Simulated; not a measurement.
# CH₂FNOSi: a spread of methods and bases

How do the results and run time of CH₂FNOSi respond when the settings are drawn wide?

Program: an electronic-structure code, Gaussian basis. Level of theory: the settings change from run to run. These are calculated values, not measurements.

### Step 1. The relaxed structure

An earlier PBE0-D4 in a triple-zeta def2 set relaxation fixed the geometry.

SMILES `O[Si]1(F)C=N1`, 7 atoms, charge 0, spin multiplicity 1.

Atoms are counted from 1 here; the program's logs count them from 0.

Bond lengths: O1–Si2 1.617 Å, O1–H6 0.959 Å, Si2–F3 1.575 Å, Si2–C4 1.743 Å, Si2–N5 1.733 Å, C4–N5 1.306 Å, C4–H7 1.093 Å. Angles: Si2–O1–H6 117.3°, O1–Si2–F3 104.7°, O1–Si2–C4 129.1°, O1–Si2–N5 123.9°, F3–Si2–C4 123.4°, F3–Si2–N5 120.1°, C4–Si2–N5 44.1°, Si2–C4–N5 67.5°, Si2–C4–H7 166.2°, N5–C4–H7 126.3°, Si2–N5–C4 68.3°.

### Step 2. B97/cc-pVTZ-DK

This run has unrestricted orbitals, density fitting with def2-universal-jkfit.

File in.yaml:

```yaml
crystal:
  periodic: [false, false, false]
  atoms:
    - {symbol: O, position_ang: [-0.687106, -0.282924, 1.605121]}
    - {symbol: Si, position_ang: [0.334047, -0.267159, 0.351459]}
    - {symbol: F, position_ang: [1.556845, -1.141489, 0.821076]}
    - {symbol: C, position_ang: [0.020465, 0.127805, -1.317462]}
    - {symbol: N, position_ang: [0.589806, 1.109448, -0.670436]}
    - {symbol: H, position_ang: [-1.478537, 0.254107, 1.534029]}
    - {symbol: H, position_ang: [-0.274219, 0.132213, -2.369485]}
basis:
  gaussian: {orbitals: cc-pVTZ-DK, fitting: {mean_field: def2-universal-jkfit}}
magnetization: {spin_polarized: true, initial_magnetization: 0}
hamiltonian: {xc: {name: B97}}
```

Run with:

```sh
$ dft run in.yaml --threads 2 --pin off --events-out ev --progress --plain --max-ram 4352MiB
```

Standard output:

```text
Functional definition: B97
  name "B97"
  cite "Becke, J. Chem. Phys. 107, 8554 (1997) doi:10.1063/1.475007"
  parameter cx = 0.1943
  parameter cx0 = 0.8094
  parameter cx1 = 0.5073
  parameter cx2 = 0.7481
  parameter css0 = 0.1737
  parameter css1 = 2.3487
  parameter css2 = -2.4868
  parameter cos0 = 0.9454
  parameter cos1 = 0.7471
  parameter cos2 = -4.5961
  exchange = spin_sum(e_x_unif_s*poly(b97_u_x, cx0, cx1, cx2)) + cx*exact_x
  correlation = spin_sum(e_c_pw_same_spin*poly(b97_u_same, css0, css1, css2))
      + integral(e_c_pw_opposite_spin*poly(b97_u_opposite, cos0, cos1, cos2))
470 factors; integrals over basis functions are off by at most 9.1e-1 eV
mean field evaluation 1: about -15213.9496 eV, gradient 5.2e1 eV
mean field evaluation 2: about -15201.9672 eV, gradient 7.6e1 eV
mean field evaluation 4: about -15223.1576 eV, gradient 5.1e0 eV
mean field evaluation 8: about -15223.2575 eV, gradient 1.1e-1 eV
mean field -15223.25754394 eV, -559.4443960451 hartree, gradient 5.6e-5 eV, S^2 0.000000; 0 other end points of the search recorded, 0 dependent functions left out
reference -15223.25756508 eV, -559.4443968221 hartree; 23, 23 occupied and 159, 159 virtual orbitals, 470 factors
Total energy: -15223.25756508 eV, -559.4443968221 hartree
Relativity: scalar
```

It took 9.5 s on 2 threads of Arm Neoverse V1, shared host.

⟨S²⟩ 0.000.

### Step 3. rPW86-PBE/def2-TZVPP

This run has density fitting with def2-universal-jkfit.

in.yaml: that of step 2 with these lines changed.

```diff
@@ -11,4 +11,3 @@
 basis:
-  gaussian: {orbitals: cc-pVTZ-DK, fitting: {mean_field: def2-universal-jkfit}}
-magnetization: {spin_polarized: true, initial_magnetization: 0}
-hamiltonian: {xc: {name: B97}}
+  gaussian: {orbitals: def2-TZVPP, fitting: {mean_field: def2-universal-jkfit}}
+hamiltonian: {xc: {name: rPW86-PBE}}
```

The command is unchanged.

Standard output:

```text
Functional definition: rPW86-PBE
  name "rPW86-PBE"
  cite "Murray, Lee & Langreth, J. Chem. Theory Comput. 5, 2754 (2009) doi:10.1021/ct900365q"
  cite "Perdew, Burke & Ernzerhof, Phys. Rev. Lett. 77, 3865 (1996) doi:10.1103/PhysRevLett.77.3865"
  parent pbe
  exchange = rpw86_x
  correlation = pbe_c
470 factors; integrals over basis functions are off by at most 1.6e0 eV
mean field evaluation 1: about -15212.2015 eV, gradient 9.2e1 eV
mean field evaluation 2: about -15166.4785 eV, gradient 1.7e2 eV
mean field evaluation 4: about -15226.2279 eV, gradient 2.3e1 eV
mean field evaluation 8: about -15227.2272 eV, gradient 1.0e-1 eV
mean field evaluation 16: about -15227.2293 eV, gradient 4.4e-5 eV
mean field -15227.22930393 eV, -559.5903555326 hartree, gradient 4.4e-5 eV, S^2 0.000000; 0 other end points of the search recorded, 0 dependent functions left out
reference -15227.22940058 eV, -559.5903590844 hartree; 23, 23 occupied and 171, 171 virtual orbitals, 470 factors
Total energy: -15227.22940058 eV, -559.5903590844 hartree
```

Wall time 4.2 s (2 threads of Arm Neoverse V1, shared host).

### Step 4. HSE06/x2c-TZVPPall

Options: D4 dispersion.

in.yaml: that of step 3 with these lines changed.

```diff
@@ -11,3 +11,4 @@
 basis:
-  gaussian: {orbitals: def2-TZVPP, fitting: {mean_field: def2-universal-jkfit}}
-hamiltonian: {xc: {name: rPW86-PBE}}
+  gaussian: {orbitals: x2c-TZVPPall}
+hamiltonian: {xc: {name: HSE06}, dispersion: d4}
+output: {forces: true}
```

Launched as before.

Standard output, cut to the lines that bear on the results:

```text
Functional definition: HSE06
  name "HSE06"
  cite "Heyd, Scuseria & Ernzerhof, J. Chem. Phys. 118, 8207 (2003) doi:10.1063/1.1564060"
  cite "Krukau, Vydrov, Izmaylov & Scuseria, J. Chem. Phys. 125, 224106 (2006) doi:10.1063/1.2404663"
  cite "Heyd & Scuseria, J. Chem. Phys. 120, 7274 (2004) doi:10.1063/1.1668634"
  cite "Ernzerhof & Perdew, J. Chem. Phys. 109, 3313 (1998) doi:10.1063/1.476928"
  cite "Perdew, Burke & Ernzerhof, Phys. Rev. Lett. 77, 3865 (1996) doi:10.1103/PhysRevLett.77.3865"
  parent pbe
[...]
  # The whole range is PBE's own exchange, as in plane waves. The composition of these papers is wPBEh.
[...]
1062 factors; their error is unknown
83 factors; integrals over basis functions are off by at most 2.8e-7 eV
[...]
mean field -15215.88997177 eV, -559.1736427619 hartree, gradient 6.1e-5 eV, S^2 0.000000; 0 other end points of the search recorded, 0 dependent functions left out
[...]
reference -15215.89000496 eV, -559.1736439816 hartree; 23, 23 occupied and 171, 171 virtual orbitals, 1062 factors
Total energy: -15216.00535084 eV, -559.1778828645 hartree
Relativity: scalar
Atom 0 at    -0.687106    -0.282924     1.605121 Å, force    -0.061670     0.044076    -0.007025 eV/Å
Atom 1 at     0.334047    -0.267159     0.351459 Å, force    -0.011666    -0.000963    -0.000694 eV/Å
Atom 2 at     1.556845    -1.141489     0.821076 Å, force    -0.012559     0.006416    -0.000364 eV/Å
Atom 3 at     0.020465     0.127805    -1.317462 Å, force    -0.008204    -0.016045    -0.011209 eV/Å
Atom 4 at     0.589806     1.109448    -0.670436 Å, force     0.008739     0.016844     0.001012 eV/Å
Atom 5 at    -1.478537     0.254107     1.534029 Å, force     0.079453    -0.051257    -0.000043 eV/Å
Atom 6 at    -0.274219     0.132213    -2.369485 Å, force     0.005907     0.000930     0.018323 eV/Å
Dipole moment:    -0.516445    -0.066804    -0.096153 e Å
```

Wall time 4.6 s (2 threads of Arm Neoverse V1, shared host); peak memory 0.43 GiB.

Largest force 0.095 eV/Å, dipole 2.54 D.

### Step 5. B3LYP/cc-pVTZ

This run has atoms shaken by 0.03 Å, D3(BJ) dispersion, high accuracy, the search for lower states set to off.

File in.yaml:

```yaml
crystal:
  periodic: [false, false, false]
  atoms:
    - {symbol: O, position_ang: [-0.798368, -0.311547, 1.562024]}
    - {symbol: Si, position_ang: [0.370562, -0.242597, 0.328020]}
    - {symbol: F, position_ang: [1.550779, -1.096555, 0.777790]}
    - {symbol: C, position_ang: [0.028055, 0.164018, -1.307639]}
    - {symbol: N, position_ang: [0.565589, 1.103933, -0.692177]}
    - {symbol: H, position_ang: [-1.450609, 0.275184, 1.535595]}
    - {symbol: H, position_ang: [-0.295646, 0.064207, -2.386198]}
basis:
  gaussian: {orbitals: cc-pVTZ}
hamiltonian: {xc: {name: B3LYP}, dispersion: d3bj}
accuracy: high
scf: {lower_state_search: off}
output: {forces: true}
```

Launched as before.

Standard output, cut to the lines that bear on the results:

```text
Functional definition: B3LYP
  name "B3LYP"
  cite "Stephens, Devlin, Chabalowski & Frisch, J. Phys. Chem. 98, 11623 (1994) doi:10.1021/j100096a001"
  cite "Becke, Phys. Rev. A 38, 3098 (1988) doi:10.1103/PhysRevA.38.3098"
  cite "Lee, Yang & Parr, Phys. Rev. B 37, 785 (1988) doi:10.1103/PhysRevB.37.785"
  cite "Vosko, Wilk & Nusair, Can. J. Phys. 58, 1200 (1980) doi:10.1139/p80-159"
[...]
3124 factors; integrals over basis functions are off by at most 3.9e-9 eV
[...]
mean field -15205.24623565 eV, -558.7824926741 hartree, gradient 8.3e-8 eV, S^2 0.000000; 0 other end points of the search recorded, 0 dependent functions left out
[...]
reference -15205.24627351 eV, -558.7824940652 hartree; 23, 23 occupied and 159, 159 virtual orbitals, 3124 factors
Total energy: -15205.48731101 eV, -558.7913520300 hartree
Atom 0 at    -0.798368    -0.311547     1.562024 Å, force     5.892072    -3.757977    -0.938971 eV/Å
Atom 1 at     0.370562    -0.242597     0.328020 Å, force    -3.856342     0.018120     1.652364 eV/Å
Atom 2 at     1.550779    -1.096555     0.777790 Å, force     2.065824    -1.378866     0.994056 eV/Å
Atom 3 at     0.028055     0.164018    -1.307639 Å, force    -1.928370    -3.248687    -3.364920 eV/Å
Atom 4 at     0.565589     1.103933    -0.692177 Å, force     1.745608     4.014972     0.980353 eV/Å
Atom 5 at    -1.450609     0.275184     1.535595 Å, force    -4.271435     3.869388    -0.255120 eV/Å
Atom 6 at    -0.295646     0.064207    -2.386198 Å, force     0.352643     0.483049     0.932239 eV/Å
Dipole moment:    -0.329996    -0.052301    -0.092661 e Å
Checks for a lower state left out: stability, starts, cluster_reference, orbital_swaps, neighbouring_geometries, increment
```

It took 14 s on 2 threads of Arm Neoverse V1, shared host; peak memory 0.8 GiB.

Largest force 7.051 eV/Å, dipole 1.67 D.

### Step 6. r2SCANh/def2-TZVP

Set apart from the defaults: charge +1, multiplicity 2, finite nuclei, D3(BJ) dispersion.

File in.yaml:

```yaml
crystal:
  periodic: [false, false, false]
  atoms:
    - {symbol: O, position_ang: [-0.687106, -0.282924, 1.605121]}
    - {symbol: Si, position_ang: [0.334047, -0.267159, 0.351459]}
    - {symbol: F, position_ang: [1.556845, -1.141489, 0.821076]}
    - {symbol: C, position_ang: [0.020465, 0.127805, -1.317462]}
    - {symbol: N, position_ang: [0.589806, 1.109448, -0.670436]}
    - {symbol: H, position_ang: [-1.478537, 0.254107, 1.534029]}
    - {symbol: H, position_ang: [-0.274219, 0.132213, -2.369485]}
basis:
  gaussian: {orbitals: def2-TZVP, nuclear_model: gaussian}
total_charge: 1
magnetization: {spin_polarized: true, initial_magnetization: 1}
hamiltonian: {xc: {name: r2SCANh}, dispersion: d3bj}
output: {forces: true}
```

The command is unchanged.

Standard output, cut to the lines that bear on the results:

```text
Warning: the engine holds no damping parameters fitted to this dispersion correction and functional, so the run takes those fitted to r2scanh beside the three-body term, which d3bj leaves out (hamiltonian.dispersion, under Limitations)
Functional definition: r2SCANh
  name "r2SCANh"
  cite "Bursch, Neugebauer, Ehlert & Grimme, J. Chem. Phys. 156, 134105 (2022) doi:10.1063/5.0086040"
  cite "Furness, Kaplan, Ning, Perdew & Sun, J. Phys. Chem. Lett. 11, 8208 (2020) doi:10.1021/acs.jpclett.0c02405"
  cite "Furness, Kaplan, Ning, Perdew & Sun, J. Phys. Chem. Lett. 11, 9248 (2020) doi:10.1021/acs.jpclett.0c03077"
  parent r2scan
[...]
982 factors; their error is unknown
[...]
mean field -15192.05312587 eV, -558.2976548323 hartree, gradient 5.3e-5 eV, S^2 0.757555; 0 other end points of the search recorded, 0 dependent functions left out
[...]
reference -15192.05313536 eV, -558.2976551809 hartree; 23, 22 occupied and 150, 151 virtual orbitals, 982 factors
Total energy: -15192.09016950 eV, -558.2990161604 hartree
Atom 0 at    -0.687106    -0.282924     1.605121 Å, force     0.868476     0.137398    -1.690340 eV/Å
Atom 1 at     0.334047    -0.267159     0.351459 Å, force     0.978359    -2.260513     5.854649 eV/Å
Atom 2 at     1.556845    -1.141489     0.821076 Å, force    -0.982943     0.811571    -0.965370 eV/Å
Atom 3 at     0.020465     0.127805    -1.317462 Å, force     1.355936     4.423837    -1.497775 eV/Å
Atom 4 at     0.589806     1.109448    -0.670436 Å, force    -1.534167    -2.609950    -1.946962 eV/Å
Atom 5 at    -1.478537     0.254107     1.534029 Å, force    -0.448552     0.134575     0.266676 eV/Å
Atom 6 at    -0.274219     0.132213    -2.369485 Å, force    -0.237109    -0.636919    -0.020878 eV/Å
Dipole moment:    -0.648764     0.356791    -0.852802 e Å
```

Wall time 12 s (2 threads of Arm Neoverse V1, shared host); peak memory 0.48 GiB.

Largest force 6.352 eV/Å, ⟨S²⟩ 0.758.

(Part 1 of 2 ends here.)
